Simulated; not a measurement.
# Si: symmetry broken, then relaxed

Aim: for Si, disturb the structure and relax it again and break the symmetry and see whether a relaxation comes back.

Method: DFT r2SCAN, scalar-relativistic, plane waves, PAW.

1 further run of the same task is left out (set aside as unsound or not needed).

**1. The starting structure**

Symmetry: I4_1/amd, No. 141, tetragonal system. Conventional cell: a = 4.802 Å, b = 4.802 Å, c = 2.645 Å, α = 90.00°, β = 90.00°, γ = 90.00°. Si (site symmetry -4m2) is surrounded by 6 Si at 2.49 to 2.64 Å.

Structure file:

```
CELL_PARAMETERS angstrom
-2.40120 2.40120 1.32237
2.40120 -2.40120 1.32237
2.40120 2.40120 -1.32237
ATOMIC_POSITIONS crystal
Si 0.25000 0.75000 0.50000
Si 0.50000 0.50000 0.00000
```

It goes back to an entry of the Materials Project, which need not be the stable form.

This cell was relaxed beforehand with the same method: volume 15.25 Å³/atom, gap on the mesh none (metal).

**2. Zero of energy**

Reference values: F = -1277.2831 eV; pressure -0.11 GPa; largest force 0.000 eV/Å; gap on the mesh none (metal). It was computed beforehand with the settings of the runs below.

**3. Breaking the symmetry**

Atom 1 moved 0.45 Å. Displacements in the unstrained cell, with the mean shift removed:

```tsv
atom	ux (Å)	uy (Å)	uz (Å)
Si1	-0.196	-0.005	0.110
Si2	0.196	0.005	-0.110
```

**4. Single point of the disturbed structure**

input.yaml reads:

```yaml
crystal:
  lattice:
    - [-2.4012010071, 2.4012010071, 1.3223715893]
    - [2.4012010071, -2.4012010071, 1.3223715893]
    - [2.4012010071, 2.4012010071, -1.3223715893]
  atoms:
    - { symbol: Si, position: [0.2905746706, 0.7506542866, 0.4581644622] }
    - { symbol: Si, position: [0.4594253294, 0.4993457134, 0.0418355378] }
basis:
  ecutwfc: 500
kpoints:
  mp_grid: { grid: [14, 14, 14] }
hamiltonian:
  xc: r2scan
scf:
  occupations: { method: gaussian, width: 0.15 }
output:
  forces: true
  stress: true
  eigenvalues: true
  write_density: true
  write_potential: true
  elf: true
  volumetric_format: npy
```

The run is started by

```console
$ dft run input.yaml --threads 2 --pin off --max-ram 5120MiB --backend cpu --events-out ev --progress --plain --runs-dir out
```

Output:

```text
Warning: RAYON_NUM_THREADS=2 ignored (pool sized by the plan → 2); use --threads N
Engine: dft, x86_64-unknown-linux-gnu
Pseudopotentials: kind: paw
Pseudopotential: Si, paw, valence charge 4, recommended cutoff 500 eV (meta_gga), Si.paw
Functional definition: r2SCAN
  parameter k0 = 0.174
  parameter k1 = 0.065
  parameter a1 = 4.9479
  exchange = r2scan_x(k0 = k0, k1 = k1, a1 = a1)
  correlation = r2scan_c
Crystal: 2 atoms, lattice volume = 30.498 Å³
Basis set: ecut = 500 eV, 781 PW (Γ), exchange–correlation on 108×108×108 points (64 copies of the dense FFT grid, shifted against one another)
Bands: 8, of which v1, the nominal top of the filled ones, is band 4 counted from 1 (3 counted from 0)
Symmetry: 2 space group operations
Space group: P-1 (ITA 2), of the structure as read, at distance tolerance 3.1e-5 Å
k-points: 1376 of 2744
Non-local potential: Si, projectors of the file, l = 0: 2, l = 1: 2, l = 2: 2
PAW form: soft (Blöchl's): semilocal exchange-correlation on the pseudo side does not see the compensation charge
PAW frozen core: Si, regenerated for the run's functional (the file was generated under x = pbe(κ = 0.804, μ = 0.2195149727645171), c = pbe(β = 0.06672455060314922))
PAW one-centre angular grid: Si, 302 points (default); XC on 160 Gauss nodes
Initial density: superposition of atomic densities (neutral atoms: chi_scale 0, normalization atom), corrected by the library's trained network
Initial wavefunctions: pseudopotential atomic-orbital guess
Functional: x = r2scan, c = r2scan; τ floored in thin density (d = 2e-4 eV/Å³)
SCF iter   1: F=—  HF=-1276.412598 eV  |F-HF|=—  |Δ(HF+E_count)|=         —  Δρ=4.88e-3  dr2=5.35e-3  dr2_τ=1.56e-2  ethr=1.77e-3  ⟨swp⟩=5.1  Hψ=91602  notcnv=0
preconditioner: auto → none  [metal: Δε(μ)=0.004 eV  Ē_g=10.783 eV  σ=0.150 eV  W_gap=0.02  n_scr=4 (ndim 8)  ℏωp=19.0 eV  f_vac=0.000  D(μ)=0.70/eV (n_scr^D=4)  sad-step TF]
SCF iter   2: F=—  HF=-1276.450273 eV  |F-HF|=—  |Δ(HF+E_count)|=   3.77e-2  Δρ=3.64e-3  dr2=2.72e-3  dr2_τ=1.38e-5  ethr=6.69e-5  ⟨swp⟩=2.0  Hψ=32864  notcnv=0  defer=160
SCF iter   3: F=—  HF=-1276.451462 eV  |F-HF|=—  |Δ(HF+E_count)|=   1.19e-3  Δρ=7.68e-4  dr2=3.15e-4  dr2_τ=5.24e-6  ethr=3.41e-5  ⟨swp⟩=2.1  Hψ=16188  notcnv=0  defer=160
SCF iter   4: F=—  HF=-1276.451402 eV  |F-HF|=—  |Δ(HF+E_count)|=   6.06e-5  Δρ=3.89e-4  dr2=3.23e-5  dr2_τ=5.82e-7  ethr=3.94e-6  ⟨swp⟩=2.1  Hψ=15496  notcnv=0  defer=160
SCF iter   5: F=—  HF=-1276.451446 eV  |F-HF|=—  |Δ(HF+E_count)|=   4.46e-5  Δρ=1.45e-4  dr2=4.92e-6  dr2_τ=6.32e-8  ethr=4.04e-7  ⟨swp⟩=2.6  Hψ=16757  notcnv=0  defer=160
SCF iter   6: F=-1276.451454 eV  HF=-1276.451454 eV  |F-HF|=2.76e-8  |Δ(HF+E_count)|=   7.43e-6  Δρ=1.19e-5  dr2=3.75e-8  dr2_τ=4.46e-10  ethr=1.25e-9  ⟨swp⟩=8.1  Hψ=81724  notcnv=0
SCF 1 converged in 6 iterations: F = -1276.451454 eV  dr2 = 3.75e-8
SCF converged after 6 iterations
Free energy (F): -1276.451454 eV
Harris-Foulkes:  -1276.451454 eV  (|F-HF|=2.76e-8)
Internal energy: -1276.443611 eV  (E = F + TS)
E sigma→0 (E₀):  -1276.447533 eV
Entropy (-TS):   -0.007843 eV (-3.921 meV/atom)
Fermi energy:    9.667340 eV
--- Per-component energies (eV) ---
  E_band       = 30.412942
  E_kinetic    = 84.182532
  E_local      = -11.051117  (includes V_loc(G=0)·N_el)
  E_nonlocal   = 50.617442
  E_hartree    = 4.633975
  E_xc         = -104.675148
  E_vxc        = -102.299859  (∫ρ·V_xc dr)
  E_paw        = -1038.613034  (= ΣΔE_a)
  E_vpaw       = -4.566147  (= ΣTr[D̂ρ^β])
  E_aug_tail   = 0.000009  (compensation charges beyond the density's cutoff)
  E_vtau       = 4.262886  (kinetic-family band-sum trace: ∫τ·v_τ [+ j·A + Jᵃ·Aᵃ] dr)
  E_ewald      = -261.385405
  E_core_change = -0.152866  (= ΣΔE_core)
  E_smearing   = -0.007843  (= −TS)
  E_closure    = 0.000000  (closes the sum)
  Σ components = -1276.451454   (vs F -1276.451454, Δ=0.00e0)
--- Forces (eV/Å), atoms counted from 1 ---
  atom   1  Si     5.16000912     0.00871524    -1.24152072
  atom   2  Si    -5.16000912    -0.00871524     1.24152072
  max |Σ_I F_I| component: 0.00e0 eV/Å
--- Stress (GPa, compression-positive) ---
       45.118195      -0.085909      -7.641935
       -0.085909      -9.293717       0.038651
       -7.641930       0.038651       1.092746
  P = ⅓ Tr σ = 12.3057 GPa (123.057 kbar)
--- Band table (eV; the first three rows and the last of 1376) ---
  k-point 0: bands = ["-5.0510", "6.5636", "7.2783", "7.6346", "10.7332", "17.9547", "18.7499", "19.4327"]
  k-point 1: bands = ["-4.9872", "5.8058", "6.9810", "8.4349", "11.1844", "17.2569", "18.6211", "18.9149"]
  k-point 2: bands = ["-4.7965", "4.4374", "7.1028", "9.0437", "12.3823", "16.0689", "17.9046", "18.4827"]
  k-point 1375: bands = ["-0.4958", "1.0507", "2.5335", "3.7082", "15.2423", "16.0026", "23.2807", "23.7543"]
```

Wall time 26 s (2 threads of Intel Xeon Platinum 8488C (Sapphire Rapids), shared host); peak memory 0.82 GiB.

Density in a lattice plane of the grid's cell (edges 3.64 and 3.64 Å, at 0.499 of the third edge), which holds Si.

Ten even steps from ' ' (0.05 e/Å³) to '@' (0.71 e/Å³):
```
  ....::--======--::....::--======--::::....    
  ....::----========------======----::....      
  ....::----==++++++++========----::....        
....::::----====++++++====----::::......        
..::::----============----::::........      ....
::::------========----::::::......      ........
----============----::::......        ......::::
================--::::......        ......::::--
================--::::....        ......::::--==
++==============----::......    ......::::--====
==================--::::............::::--====++
====--====++++++++==----::::::..::::::----==++++
========++**####****++==----::::::------====++++
====++++**%%%%%%%%##**++====--------============
====++**##%%@@@@@@%%##**++======================
====++**##@@@@@@@@%%**========++++++============
----==++##%%@@%%##++--::::::--==++++====--------
::----==**######++--..    ..--==++++==----::::::
..::----==++**++--..      ..::========--::::....
....::----======::..      ..--======--::........
```
Columns run along the first of these edges and rows up along the second, over one cell in 24 and 20 even steps from the bottom left corner. Atoms in the plane (fractional): Si at (0.46, 0.04).

ELF in the same plane.

Ten even steps from '0' (0.09) to '9' (0.92):
```
012345443222234666642100
012345665444456666431000
012456777776667665310000
123567888887776643210000
345677888887765431100012
456778888776543210001123
667788877654321000012345
777777776542100000123456
776666665432100001134567
765545555432100001345677
643334555543211123456777
533335677765432334567776
433357888876544456677876
544578999987655667788876
556789999986555678888776
556899999864335788887765
456899998632224688887655
346788875323223578876543
234677653245433577765322
123455432244433567653210
```
Columns run along the first of these edges and rows up along the second, over one cell in 24 and 20 even steps from the bottom left corner. Atoms in the plane (fractional): Si at (0.46, 0.04).

Both are smooth fields of the valence electrons: close to the nuclei they are not physical.

Outside the cores ELF peaks at 0.95 on the Si–Si line, 1.0 Å from Si.

[end of part 1 of 3]
